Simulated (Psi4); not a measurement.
# IBr (iodine monobromide) at PBE/def2-TZVP (core potential)

What is the vertical singlet–triplet gap of IBr (iodine monobromide) at PBE/def2-TZVP (core potential)? 

The results are computed with Psi4 1.11.

29 further runs of the same task are left out: 28 that didn't finish, 1 set aside as unsound or not needed.

**What was measured.**

NIST CCCBDB quotes, for the gas: dipole moment 0.74 D.

The runs below are set against these values where they give the same quantity.

## 1. The structure to begin with

IBr: 2 atoms, total charge 0, spin state singlet. SMILES: `BrI`. The coordinates come from a PBE0-D4/def2-TZVP relaxation.

Bond lengths: Br1–I2 2.464 Å.

## 2. Energy and forces at PBE/def2-TZVP (core potential)

bri.xyz reads:

```xyz
2
BrI
Br     0.000000     0.000000    -0.002890
I      0.000000     0.000000     2.460860
```

bri.py reads:

```python
import psi4

psi4.set_memory('2200 MB')
psi4.set_num_threads(1)
psi4.core.set_output_file('bri.out', False)

with open('bri.xyz') as f:
    atoms = ''.join(f.readlines()[2:])
mol = psi4.geometry('0 1\n' + atoms + 'symmetry c1')

psi4.set_options(dict(puream=True, e_convergence=1e-09, d_convergence=1e-08, scf_type='pk', dft_radial_points=99, dft_spherical_points=590))

result = psi4.gradient('pbe/def2-TZVP')
print('gradient / Eh bohr^-1')
print(result.np.round(6))
```

Launch:

```console
python bri.py
```

bri.out:

```text
[...]
    !!!  WARNING: ECP capability is in beta. Please check occupations closely.  !!!
[...]
  Running in c1 symmetry.
[...]
  Nuclear repulsion =  187.937111856418085
[...]
  Multiplicity = 1
[...]
  Nalpha       = 30
  Nbeta        = 30
[...]
    Number of basis functions: 98
[...]
   @RKS iter   1: -2870.89722217890812   -2.99951e+00   1.74932e-02 DIIS/ADIIS
[...]
   @RKS iter  11: -2871.47386775581253   -1.77351e-11   4.59201e-09 DIIS
[...]
    Orbital Energies [Eh]
    ---------------------
    Doubly Occupied:
       1A   -481.039867     2A    -61.844260     3A    -55.759569
       4A    -55.754184     5A    -55.754184     6A     -8.439077
       7A     -6.646811     8A     -6.319381     9A     -6.303292
      10A     -6.303292    11A     -4.719299    12A     -4.700694
      13A     -4.700694    14A     -2.520095    15A     -2.516009
      16A     -2.516009    17A     -2.504213    18A     -2.504211
      19A     -1.855205    20A     -1.849761    21A     -1.849761
      22A     -1.834757    23A     -1.834756    24A     -0.749019
      25A     -0.635697    26A     -0.375712    27A     -0.308512
      28A     -0.308512    29A     -0.237474    30A     -0.237474
[...]
  @RKS Final Energy: -2871.47386775581253
   => Energetics <=
    Nuclear Repulsion Energy =            187.9371118564180847
    One-Electron Energy =               -4474.0623605261471312
    Two-Electron Energy =                1527.7660025549780585
    DFT Exchange-Correlation Energy =    -113.1146216410612624
    Empirical Dispersion Energy =           0.0000000000000000
    VV10 Nonlocal Energy =                  0.0000000000000000
    Total Energy =                      -2871.4738677558125346
[...]
 Multipole Moments:
 ------------------------------------------------------------------------------------
     Multipole            Electronic (a.u.)      Nuclear  (a.u.)        Total (a.u.)
 ------------------------------------------------------------------------------------
 L = 1.  Multiply by 2.5417464519 to convert [e a0] to [Debye]
 Dipole X            :          0.0000003            0.0000000            0.0000003
 Dipole Y            :         -0.0000000            0.0000000           -0.0000000
 Dipole Z            :         56.1009209          -55.8431594            0.2577615
 Magnitude           :                                                    0.2577615
[...]
  -Total Gradient:
     Atom            X                  Y                   Z
    ------   -----------------  -----------------  -----------------
       1       -0.000000001555     0.000000000038     0.007758659031
       2        0.000000001557    -0.000000000037    -0.007757292922
[...]
```

Standard output:

```text
gradient / Eh bohr^-1
[[-0.        0.        0.007759]
 [ 0.       -0.       -0.007757]]
```

Wall time 25 s (1 thread of Intel Xeon Platinum 8259CL at 2.50GHz (Skylake/Cascade Lake), shared host); peak memory 0.66 GiB.

## 3. The triplet at the same level

input.json reads:

```json
{
 "schema_name": "qcschema_input",
 "schema_version": 1,
 "molecule": {
  "schema_name": "qcschema_molecule",
  "schema_version": 2,
  "symbols": ["Br", "I"],
  "geometry": [0.0, 0.0, -0.00546131, 0.0, 0.0, 4.65035143],
  "molecular_charge": 0,
  "molecular_multiplicity": 3,
  "fix_symmetry": "c1"
 },
 "driver": "gradient",
 "model": {
  "method": "pbe",
  "basis": "def2-TZVP"
 },
 "keywords": {
  "reference": "uks",
  "puream": true,
  "e_convergence": 1e-09,
  "d_convergence": 1e-08,
  "scf_type": "pk",
  "dft_radial_points": 99,
  "dft_spherical_points": 590,
  "maxiter": 100
 }
}
```

Launch:

```console
psi4 --qcschema input.json -n 1 --memory 2200MB
```

stdout:

```text
[...]
    !!!  WARNING: ECP capability is in beta. Please check occupations closely.  !!!
[...]
  Running in c1 symmetry.
[...]
  Nuclear repulsion =  187.937111920871672
[...]
  Multiplicity = 3
[...]
  Nalpha       = 31
  Nbeta        = 29
[...]
    Number of basis functions: 98
[...]
   @UKS iter   1: -2870.73517254078979   -2.83747e+00   1.76502e-02 ADIIS/DIIS
[...]
   @UKS iter  20: -2871.40522102140903   -2.72848e-12   5.27978e-09 DIIS
[...]
   @S^2 Observed:                2.002460921E+00
[...]
    Orbital Energies [Eh]
    ---------------------
    Alpha Occupied:
       1A   -481.029160     2A    -61.834014     3A    -55.747162
       4A    -55.747094     5A    -55.743800     6A     -8.430386
       7A     -6.650674     8A     -6.303538     9A     -6.303023
      10A     -6.294103    11A     -4.715787    12A     -4.713838
      13A     -4.703091    14A     -2.508947    15A     -2.508760
      16A     -2.502087    17A     -2.501623    18A     -2.499574
      19A     -1.856909    20A     -1.856428    21A     -1.847478
      22A     -1.845899    23A     -1.843471    24A     -0.754632
      25A     -0.651439    26A     -0.376536    27A     -0.333136
      28A     -0.311610    29A     -0.268672    30A     -0.244343
      31A     -0.169180
[...]
  @UKS Final Energy: -2871.40522102140903
   => Energetics <=
    Nuclear Repulsion Energy =            187.9371119208716721
    One-Electron Energy =               -4474.2194029374459205
    Two-Electron Energy =                1528.0107005157592539
    DFT Exchange-Correlation Energy =    -113.1336305205940533
    Empirical Dispersion Energy =           0.0000000000000000
    VV10 Nonlocal Energy =                  0.0000000000000000
    Total Energy =                      -2871.4052210214090337
[...]
 Multipole Moments:
 ------------------------------------------------------------------------------------
     Multipole            Electronic (a.u.)      Nuclear  (a.u.)        Total (a.u.)
 ------------------------------------------------------------------------------------
 L = 1.  Multiply by 2.5417464519 to convert [e a0] to [Debye]
 Dipole X            :         -0.0000000            0.0000000           -0.0000000
 Dipole Y            :         -0.0000000            0.0000000           -0.0000000
 Dipole Z            :         56.1125383          -55.8431594            0.2693789
 Magnitude           :                                                    0.2693789
[...]
  -Total Gradient:
     Atom            X                  Y                   Z
    ------   -----------------  -----------------  -----------------
       1        0.000000000020     0.000000000004     0.077330289398
       2       -0.000000000020    -0.000000000002    -0.077333535972
[...]
```

The result, in JSON:

```text
{
 "driver": "gradient",
 "model": {
  "method": "pbe",
  "basis": "def2-TZVP"
 },
 "success": true,
 "return_result": [1.990858495379542e-11, 3.6281460339222704e-12, 0.07733028939757887, -2.0425549922252665e-11, -1.8825378639339517e-12, -0.07733353597186596],
 "properties": {
  "calcinfo_nbasis": 98,
  "calcinfo_nmo": 98,
  "calcinfo_nalpha": 31,
  "calcinfo_nbeta": 29,
  "calcinfo_natom": 2,
  "nuclear_repulsion_energy": 187.93711192087167,
  "return_energy": -2871.405221021409,
  "return_gradient": [1.990858495379542e-11, 3.6281460339222704e-12, 0.07733028939757887, -2.0425549922252665e-11, -1.8825378639339517e-12, -0.07733353597186596],
  "scf_one_electron_energy": -4474.219402937446,
  "scf_two_electron_energy": 1528.0107005157593,
  "scf_xc_energy": -113.13363052059405,
  "scf_dipole_moment": [-2.429856196523721e-08, -2.426907990928596e-09, 0.26937887383811443],
  "scf_total_energy": -2871.405221021409,
  "scf_total_gradient": [1.990858495379542e-11, 3.6281460339222704e-12, 0.07733028939757887, -2.0425549922252665e-11, -1.8825378639339517e-12, -0.07733353597186596],
  "scf_iterations": 20
 }
}
```

It took 30 s on 1 thread of Intel Xeon Platinum 8259CL at 2.50GHz (Skylake/Cascade Lake), shared host; peak memory 0.66 GiB.

## 4. Outcome

At PBE/def2-TZVP (core potential):

```
                                        quantity           value
                           singlet: total energy  -2871.47387 Eh
                          singlet: dipole moment          0.66 D
                            singlet: HOMO energy        -6.46 eV
                            singlet: LUMO energy        -4.39 eV
                          singlet: HOMO–LUMO gap         2.08 eV
               singlet: largest force on an atom      0.399 eV/Å
                           triplet: total energy  -2871.40522 Eh
                          triplet: dipole moment          0.68 D
     triplet: HOMO energy (highest over α and β)        -4.60 eV
                                   triplet: ⟨S²⟩           2.002
               triplet: largest force on an atom      3.977 eV/Å
vertical energy of the triplet above the singlet        1.868 eV
```

**Reading.** At this shape the triplet lies 1.87 eV (180 kJ/mol) above the singlet. The largest force (singlet) is 0.40 eV/Å: the shape isn't a stationary point for this species at this level. At PBE/def2-TZVP: The measured dipole moment is 0.74 D (NIST CCCBDB); the computed value is 0.08 D (11 %) too low.
